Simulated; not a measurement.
# K2AgBiBr6: switching between distorted minima

This session takes K2AgBiBr6 and sets out to relax along both signs of a mode and join the ends by a band.

Computed with an electronic-structure code (DFT PBEsol, scalar-relativistic, plane waves, PAW, unless a step's input says otherwise).

2 further runs of the same task are left out: 2 set aside as unsound or not needed.

## 1. The structure to begin with

Symmetry: Fm-3m, No. 225, cubic system. The conventional cell has a = 11.120 Å, b = 11.120 Å, c = 11.120 Å, α = 90.00°, β = 90.00°, γ = 90.00°. K (site symmetry -43m) has 12 Br at 3.93 Å as nearest neighbours. Ag (site symmetry m-3m) is surrounded by 6 Br at 2.73 Å. Bi (site symmetry m-3m) is surrounded by 6 Br at 2.83 Å. Around Br (site symmetry 4mm) lie 1 Ag at 2.73 Å and 1 Bi at 2.83 Å and 4 K at 3.93 Å.

Coordinates:

```cif
data_structure
_symmetry_space_group_name_H-M 'P 1'
_symmetry_Int_Tables_number 1
_cell_length_a 7.8632
_cell_length_b 7.8632
_cell_length_c 7.8632
_cell_angle_alpha 60.000
_cell_angle_beta 60.000
_cell_angle_gamma 60.000
_cell_volume 343.78
loop_
_atom_site_label
_atom_site_type_symbol
_atom_site_fract_x
_atom_site_fract_y
_atom_site_fract_z
_atom_site_occupancy
K1 K 0.75000 0.75000 0.75000 1
K2 K 0.25000 0.25000 0.25000 1
Ag1 Ag 0.50000 0.50000 0.50000 1
Bi1 Bi 0.00000 0.00000 0.00000 1
Br1 Br 0.74563 0.25437 0.25437 1
Br2 Br 0.25437 0.25437 0.74563 1
Br3 Br 0.25437 0.74563 0.74563 1
Br4 Br 0.25437 0.74563 0.25437 1
Br5 Br 0.74563 0.25437 0.74563 1
Br6 Br 0.74563 0.74563 0.25437 1
```

It goes back to an entry of the Materials Project, which need not be the stable form.

It is the result of an earlier relaxation at this level (volume 34.38 Å³/atom; gap on the mesh: 1.07 eV).

## 2. The reference cell

The reference gives a free energy of -39225.3621 eV, pressure 0.00 GPa, largest force 0.001 eV/Å and gap on the mesh 1.07 eV. It was computed beforehand with the settings of the runs below.

## 3. Relaxing from the mode frozen in at +0.15 Å

Contents of input.yaml:

```yaml
crystal:
  lattice:
    - [0.0, 5.5601383941, 5.5601383941]
    - [5.5601383941, 0.0, 5.5601383941]
    - [5.5601383941, 5.5601383941, 0.0]
  atoms:
    - { symbol: K, position: [0.7634888729, 0.7634888729, 0.7365111271] }
    - { symbol: K, position: [0.2634888729, 0.2634888729, 0.2365111271] }
    - { symbol: Ag, position: [0.5002200855, 0.5002200855, 0.4997799145] }
    - { symbol: Bi, position: [-0.0001570213, -0.0001570213, 0.0001570213] }
    - { symbol: Br, position: [0.7425838283, 0.2513214655, 0.2574161717] }
    - { symbol: Br, position: [0.253919986, 0.253919986, 0.746080014] }
    - { symbol: Br, position: [0.2513214655, 0.7425838283, 0.7486785345] }
    - { symbol: Br, position: [0.2513214655, 0.7425838283, 0.2574161717] }
    - { symbol: Br, position: [0.7425838283, 0.2513214655, 0.7486785345] }
    - { symbol: Br, position: [0.7451823488, 0.7451823488, 0.2548176512] }
basis:
  ecutwfc: 420
kpoints:
  mp_grid: { grid: [4, 4, 4] }
hamiltonian:
  xc: pbesol
scf:
  occupations: { method: gaussian, width: 0.05 }
output:
  forces: true
  stress: true
  eigenvalues: true
relax:
  adjacent_minimum: "off"
  f_tol: 0.01
  max_steps: 60
```

Command:

```sh
dft run input.yaml --threads 2 --pin off --max-ram 5120MiB --backend cpu --events-out ev --progress --plain --runs-dir out
```

The log of the run (excerpt; [...] marks lines left out):

```text
Warning: output.stress: scf.convergence.dr2_threshold = 1e-7 eV (the SCF's general default) is looser than the 1e-9 eV advised for a printed stress (1e-10 eV for each atom of the cell: 10). What an SCF threshold leaves in a stress goes as its square root, and in the free energy as the [...]
Warning: RAYON_NUM_THREADS=2 ignored (pool sized by the plan → 2); use --threads N
[...]
Pseudopotentials: kind: paw
Pseudopotential: K, paw, valence charge 9, recommended cutoff 420 eV (normal), K.paw
Pseudopotential: Ag, paw, valence charge 19, recommended cutoff 420 eV (normal), Ag.paw
Pseudopotential: Bi, paw, valence charge 15, recommended cutoff 420 eV (normal), Bi.paw
Pseudopotential: Br, paw, valence charge 7, recommended cutoff 420 eV (normal), Br.paw
Functional definition: PBEsol
[...]
Crystal: 10 atoms, lattice volume = 343.785 Å³
[...]
  F+E_penalty+E_count = -39225.41247153 eV   max|allowed force component| = 8.410e-3 eV/Å
  atoms:
    - { symbol: K, position: [0.7990252978080792, 0.7990252978080792, 0.7009747021919208] }
    - { symbol: K, position: [0.2990252978080791, 0.2990252978080791, 0.20097470219192098] }
    - { symbol: Ag, position: [0.49630518512186345, 0.49630518512186345, 0.5036948148781368] }
    - { symbol: Bi, position: [-0.005385313087581699, -0.005385313087581699, 0.005385313087581699] }
    - { symbol: Br, position: [0.7300789514535384, 0.23887229923582237, 0.26992104854646193] }
    - { symbol: Br, position: [0.24777047132003968, 0.24777047132003968, 0.7522295286799605] }
    - { symbol: Br, position: [0.23887229923582243, 0.7300789514535383, 0.7611277007641778] }
    - { symbol: Br, position: [0.23887229923582237, 0.7300789514535384, 0.26992104854646193] }
    - { symbol: Br, position: [0.7300789514535383, 0.23887229923582243, 0.7611277007641778] }
    - { symbol: Br, position: [0.7393102920507992, 0.7393102920507992, 0.26068970794920077] }
```

Wall time 94 s (2 threads of Arm Neoverse V1, shared host); peak memory 0.7 GiB.

Step by step:

| step | energy from step 1 (eV/cell) | largest force component (eV/Å) |
| --- | --- | --- |
| 1 | 0.0000 | 0.0345 |
| 2 | -0.0008 | 0.0363 |
| 3 | -0.0239 | 0.0658 |
| 4 | -0.0263 | 0.0525 |
| 5 | -0.0382 | 0.1019 |
| 6 | -0.0431 | 0.0319 |
| 7 | -0.0438 | 0.0084 |

Step 1 is the start.

## 4. Variant: hubbard.sites [{species: Ag, l: d, u_eff: 6.0}], hubbard.double_counting fll

Contents of input.yaml:

```yaml
crystal:
  lattice:
    - [0.0, 5.5601383941, 5.5601383941]
    - [5.5601383941, 0.0, 5.5601383941]
    - [5.5601383941, 5.5601383941, 0.0]
  atoms:
    - { symbol: K, position: [0.7990252978, 0.7990252978, 0.7009747022] }
    - { symbol: K, position: [0.2990252978, 0.2990252978, 0.2009747022] }
    - { symbol: Ag, position: [0.4963051851, 0.4963051851, 0.5036948149] }
    - { symbol: Bi, position: [-0.0053853131, -0.0053853131, 0.0053853131] }
    - { symbol: Br, position: [0.7300789515, 0.2388722992, 0.2699210485] }
    - { symbol: Br, position: [0.2477704713, 0.2477704713, 0.7522295287] }
    - { symbol: Br, position: [0.2388722992, 0.7300789515, 0.7611277008] }
    - { symbol: Br, position: [0.2388722992, 0.7300789515, 0.2699210485] }
    - { symbol: Br, position: [0.7300789515, 0.2388722992, 0.7611277008] }
    - { symbol: Br, position: [0.7393102921, 0.7393102921, 0.2606897079] }
basis:
  ecutwfc: 420
kpoints:
  mp_grid: { grid: [4, 4, 4] }
hamiltonian:
  xc: pbesol
  hubbard: { sites: [{ species: Ag, l: d, u_eff: 6.0 }], double_counting: fll }
scf:
  occupations: { method: gaussian, width: 0.05 }
output:
  forces: true
  eigenvalues: true
  stress: true
```

Command:

```sh
dft run input.yaml --threads 2 --pin off --max-ram 5120MiB --backend cpu --events-out ev --progress --plain --runs-dir out
```

The log of the run:

```text
Warning: RAYON_NUM_THREADS=2 ignored (pool sized by the plan → 2); use --threads N
K: projections on atomic orbitals take those of the free atom [Ne] 3s2 3p6 4s1, of charge +0.00 (hamiltonian.pseudopotentials.projection_atoms); the dataset's partial waves leave at most 2.3e-7 of an orbital's norm unspanned inside its sphere
Ag: projections on atomic orbitals take those of the free atom [Ar 3d10] 4s2 4p6 4d10 5s1, of charge +0.00 (hamiltonian.pseudopotentials.projection_atoms); the dataset's partial waves leave at most 1.2e-5 of an orbital's norm unspanned inside its sphere
Bi: projections on atomic orbitals take those of the free atom [Xe 4f14] 5d10 6s2 6p3, of charge +0.00 (hamiltonian.pseudopotentials.projection_atoms); the dataset's partial waves leave at most 4.7e-5 of an orbital's norm unspanned inside its sphere
Br: projections on atomic orbitals take those of the free atom [Ar 3d10] 4s2 4p5, of charge +0.00 (hamiltonian.pseudopotentials.projection_atoms); the dataset's partial waves leave at most 2.8e-6 of an orbital's norm unspanned inside its sphere
Engine: dft, aarch64-unknown-linux-gnu
[... 6 set-up lines as earlier in the session ...]
  exchange = pbesol_x
  correlation = pbesol_c
Crystal: 10 atoms, lattice volume = 343.785 Å³
Basis set: ecut = 420 eV, 6735 PW (Γ), exchange–correlation on 108×108×108 points (8 copies of the dense FFT grid, shifted against one another)
Bands: 57, of which v1, the nominal top of the filled ones, is band 47 counted from 1 (46 counted from 0)
Symmetry: 8 space group operations
Space group: I4mm (ITA 107), of the structure as read, at distance tolerance 7.0e-5 Å
k-points: 13 of 64 (time reversal used)
Non-local potential: K, projectors of the file, l = 0: 3, l = 1: 2, l = 2: 2
Non-local potential: Ag, projectors of the file, l = 0: 3, l = 1: 2, l = 2: 2, l = 3: 1
Non-local potential: Bi, projectors of the file, l = 0: 2, l = 1: 2, l = 2: 2, l = 3: 2
Non-local potential: Br, projectors of the file, l = 0: 2, l = 1: 2, l = 2: 2
PAW form: soft (Blöchl's): semilocal exchange-correlation on the pseudo side does not see the compensation charge
PAW frozen core: K, regenerated for the run's functional, and the local potential with it (the file was generated under x = pbe(κ = 0.804, μ = 0.2195149727645171), c = pbe(β = 0.06672455060314922))
PAW frozen core: Ag, regenerated for the run's functional, and the local potential with it (the file was generated under x = pbe(κ = 0.804, μ = 0.2195149727645171), c = pbe(β = 0.06672455060314922))
PAW frozen core: Bi, regenerated for the run's functional, and the local potential with it (the file was generated under x = pbe(κ = 0.804, μ = 0.2195149727645171), c = pbe(β = 0.06672455060314922))
PAW frozen core: Br, regenerated for the run's functional, and the local potential with it (the file was generated under x = pbe(κ = 0.804, μ = 0.2195149727645171), c = pbe(β = 0.06672455060314922))
PAW one-centre angular grid: K, 110 points (default); XC on 64 Gauss nodes
PAW one-centre angular grid: Ag, 590 points (default); XC on 64 Gauss nodes
PAW one-centre angular grid: Bi, 590 points (default); XC on 64 Gauss nodes
PAW one-centre angular grid: Br, 110 points (default); XC on 64 Gauss nodes
Initial density: superposition of atomic densities (chi_scale 0.1, normalization cell, long waves of neutral atoms under a Hubbard term (reshape's long-wave potential 0.01 eV rms, cloud 3.23 Å wide))
Initial wavefunctions: pseudopotential atomic-orbital guess
Functional: x = pbesol(κ = 0.804, μ = 0.12345679012345678), c = pbesol(β = 0.046)
SCF iter   1: F=—  HF=-39227.918926 eV  |F-HF|=—  |Δ(HF+E_count)|=         —  Δρ=3.38e-2  dr2=6.71e0  ethr=3.10e-3  ⟨swp⟩=11.0  Hψ=3741  notcnv=0  defer=2
preconditioner: auto → Resta (q_TF=auto, 2.198 Å⁻¹)  ε∞=3.1  [insulator: Δε(μ)=1.483 eV  Ē_g=11.611 eV  σ=0.050 eV  W_gap=1.00  n_scr=58 (ndim 8)  ℏωp=17.0 eV  f_vac=0.061  D(μ)=0.00/eV (n_scr^D=0)  ε∞_Penn≈3.1]
SCF iter   2: F=—  HF=-39225.638333 eV  |F-HF|=—  |Δ(HF+E_count)|=    2.28e0  Δρ=1.20e-2  dr2=1.08e0  ethr=3.10e-3  ⟨swp⟩=3.2  Hψ=1736  notcnv=0  defer=62
SCF iter   3: F=—  HF=-39225.204247 eV  |F-HF|=—  |Δ(HF+E_count)|=   4.34e-1  Δρ=4.93e-3  dr2=1.83e-1  ethr=1.15e-3  ⟨swp⟩=3.6  Hψ=1536  notcnv=0  defer=57
SCF iter   4: F=—  HF=-39225.141015 eV  |F-HF|=—  |Δ(HF+E_count)|=   6.32e-2  Δρ=1.95e-3  dr2=2.17e-2  ethr=1.95e-4  ⟨swp⟩=3.2  Hψ=1258  notcnv=0  defer=57
SCF iter   5: F=—  HF=-39225.139386 eV  |F-HF|=—  |Δ(HF+E_count)|=   1.63e-3  Δρ=5.11e-4  dr2=1.05e-3  ethr=2.30e-5  ⟨swp⟩=2.0  Hψ=1316  notcnv=0  defer=61
SCF iter   6: F=—  HF=-39225.140071 eV  |F-HF|=—  |Δ(HF+E_count)|=   6.86e-4  Δρ=1.15e-4  dr2=7.66e-5  ethr=1.12e-6  ⟨swp⟩=2.2  Hψ=1302  notcnv=0  defer=61
SCF iter   7: F=—  HF=-39225.140046 eV  |F-HF|=—  |Δ(HF+E_count)|=   2.50e-5  Δρ=3.55e-5  dr2=7.17e-6  ethr=8.15e-8  ⟨swp⟩=2.0  Hψ=1213  notcnv=0  defer=61
SCF iter   8: F=—  HF=-39225.140052 eV  |F-HF|=—  |Δ(HF+E_count)|=   5.52e-6  Δρ=1.12e-5  dr2=1.05e-6  ethr=7.63e-9  ⟨swp⟩=2.0  Hψ=1278  notcnv=0  defer=61
SCF iter   9: F=-39225.140053 eV  HF=-39225.140053 eV  |F-HF|=6.82e-8  |Δ(HF+E_count)|=   6.99e-7  Δρ=3.08e-6  dr2=8.80e-8  ethr=1.06e-10  ⟨swp⟩=19.2  Hψ=4978  notcnv=0
SCF 1 converged in 9 iterations: F = -39225.140053 eV  dr2 = 8.80e-8
SCF converged after 9 iterations
Free energy (F): -39225.140053 eV
Harris-Foulkes:  -39225.140053 eV  (|F-HF|=6.82e-8)
Internal energy: -39225.140053 eV  (E = F + TS)
E sigma→0 (E₀):  -39225.140053 eV
Fermi energy:    4.106404 eV
--- Per-component energies (eV) ---
  E_band       = -1003.744165
  E_kinetic    = 2138.473179
  E_local      = -9211.040685  (includes V_loc(G=0)·N_el)
  E_nonlocal   = 1101.717539
  E_hartree    = 3578.363678
  E_xc         = -2169.833967
  E_vxc        = -1328.178433  (∫ρ·V_xc dr)
  E_hubbard    = 0.205035  (on-site DFT+U / exact-exchange correction)
  E_vhub       = -29.382267  (the Hubbard potential's part of the band-sum identity)
  E_paw        = -29087.769631  (= ΣΔE_a)
  E_vpaw       = -832.050999  (= ΣTr[D̂ρ^β])
  E_aug_tail   = -0.000165  (compensation charges beyond the density's cutoff)
  E_ewald      = -5576.436919
  E_core_change = 1.181884  (= ΣΔE_core)
  E_smearing   = -0.000000  (= −TS)
  E_closure    = 0.000000  (closes the sum)
  Σ components = -39225.140053   (vs F -39225.140053, Δ=0.00e0)
--- Forces (eV/Å), atoms counted from 1 ---
  atom   1  K     -0.00000000    -0.00000000     0.00043200
  atom   2  K     -0.00000000     0.00000000     0.00043200
  atom   3  Ag    -0.00000000    -0.00000000     0.02346458
  atom   4  Bi     0.00000000    -0.00000000     0.00328758
  atom   5  Br    -0.17094126     0.00000000    -0.01072518
  atom   6  Br    -0.00000000     0.00000000    -0.16971628
  atom   7  Br     0.17094126     0.00000000    -0.01072518
  atom   8  Br    -0.00000000    -0.17094126    -0.01072518
  atom   9  Br    -0.00000000     0.17094126    -0.01072518
  atom  10  Br     0.00000000     0.00000000     0.18520117
  max |Σ_I F_I| component: 2.00e-4 eV/Å
--- Stress (GPa, compression-positive) ---
        0.512368       0.000000       0.000000
        0.000000       0.512368       0.000000
        0.000000       0.000000       0.717346
  P = ⅓ Tr σ = 0.5807 GPa (5.807 kbar)
--- Band table (eV; the first three rows and the last of 13) ---
  k-point 0: bands = ["-86.2440", "-49.8101", "-49.8101", "-49.8059", "-26.0535", "-26.0531", "-19.4891", "-19.4795", "-19.4477", "-19.4396", "-19.4396", "-11.3178", "-10.6954", "-10.6954", "-10.5459", "-10.5067", "-10.4233", "-9.6081", "-9.5864", "-9.5864", "-9.5753", "-9.5609", "-9.5609", "-6.9371", "-2.3053", "-2.2907", "-2.0899", "-2.0837", "-2.0837", "-0.8324", "-0.8324", "-0.7872", "0.4099", "0.8006", "0.9122", "0.9122", "1.7361", "1.7361", "1.7491", "1.8865", "1.9567", "1.9567", "2.3315", "2.4819", "2.4819", "2.4994", "2.5646", "5.7875", "5.7875", "5.8362", "6.6758", "7.8690", "8.8961", "8.9932", "9.0129", "9.3498", "9.7364"]
  k-point 1: bands = ["-86.2440", "-49.8101", "-49.8101", "-49.8059", "-26.0534", "-26.0531", "-19.4891", "-19.4795", "-19.4477", "-19.4396", "-19.4396", "-11.2615", "-10.7665", "-10.6874", "-10.5655", "-10.5189", "-10.4229", "-9.6042", "-9.5870", "-9.5804", "-9.5724", "-9.5616", "-9.5572", "-6.8624", "-2.4219", "-2.4067", "-2.0871", "-2.0779", "-2.0753", "-1.2052", "-0.4179", "-0.3868", "0.7127", "0.8820", "0.9659", "0.9790", "1.6086", "1.6341", "1.7906", "1.8315", "1.8560", "1.9233", "1.9853", "2.0577", "2.2586", "2.3981", "2.4168", "5.3230", "6.4856", "6.5231", "7.1802", "8.1856", "9.0495", "9.1450", "9.2336", "9.5579", "9.7994"]
  k-point 2: bands = ["-86.2440", "-49.8101", "-49.8101", "-49.8059", "-26.0533", "-26.0533", "-19.4891", "-19.4795", "-19.4477", "-19.4396", "-19.4396", "-11.1780", "-10.8734", "-10.6782", "-10.5747", "-10.5322", "-10.4227", "-9.5952", "-9.5940", "-9.5728", "-9.5661", "-9.5639", "-9.5563", "-6.7867", "-2.5126", "-2.4978", "-2.0864", "-2.0722", "-2.0686", "-1.4731", "0.4087", "0.4175", "0.6462", "0.6462", "0.7310", "1.1128", "1.2327", "1.2584", "1.4457", "1.4460", "1.9926", "2.0490", "2.1053", "2.1184", "2.1636", "2.2387", "2.2938", "4.8436", "7.1784", "7.2238", "8.1081", "8.1616", "9.2646", "9.4504", "9.5913", "9.6726", "9.7814"]
  k-point 12: bands = ["-86.2440", "-49.8101", "-49.8101", "-49.8059", "-26.0534", "-26.0532", "-19.4891", "-19.4795", "-19.4477", "-19.4396", "-19.4396", "-11.2068", "-10.7081", "-10.7081", "-10.6251", "-10.5261", "-10.5031", "-9.6013", "-9.5854", "-9.5854", "-9.5692", "-9.5495", "-9.5495", "-6.8176", "-2.3070", "-2.1197", "-2.0916", "-2.0662", "-2.0662", "-0.6873", "-0.6873", "-0.5490", "-0.2681", "0.7141", "0.9898", "1.3937", "1.3937", "1.5539", "1.5539", "1.5918", "1.7513", "1.7513", "1.8254", "1.8254", "2.3195", "2.4902", "3.3715", "6.2910", "6.2910", "6.6899", "8.3073", "8.5568", "8.8595", "9.1138", "9.7515", "9.8896", "10.0493"]
Occupation matrices written to <dir>
```

Wall time 18 s (2 threads of Arm Neoverse V1, shared host); peak memory 0.81 GiB.

| run | ending | energy change | pressure (GPa) | gap (eV) | force (eV/Å) | cycles | time |
| --- | --- | --- | --- | --- | --- | --- | --- |
| step 3 | converged | 0 | 0.3 | 1.07 | 0.01 | - | 94 s |
| variant | converged | +27.2 meV/atom (U changed: no physical gain or loss) | 0.6 | 1.47 | 0.19 | 9 | 18 s |

Changing the Hubbard U moves the energy by +27.2 meV/atom, and the gap on the mesh goes from 1.07 to 1.47 eV and the largest force goes from 0.01 to 0.19 eV/Å. The U term adds an energy of its own, so the shift says nothing about which run is better. U shifts the shell's levels, filled ones down and empty ones up, which widens the gap here.

[end of part 1 of 3]
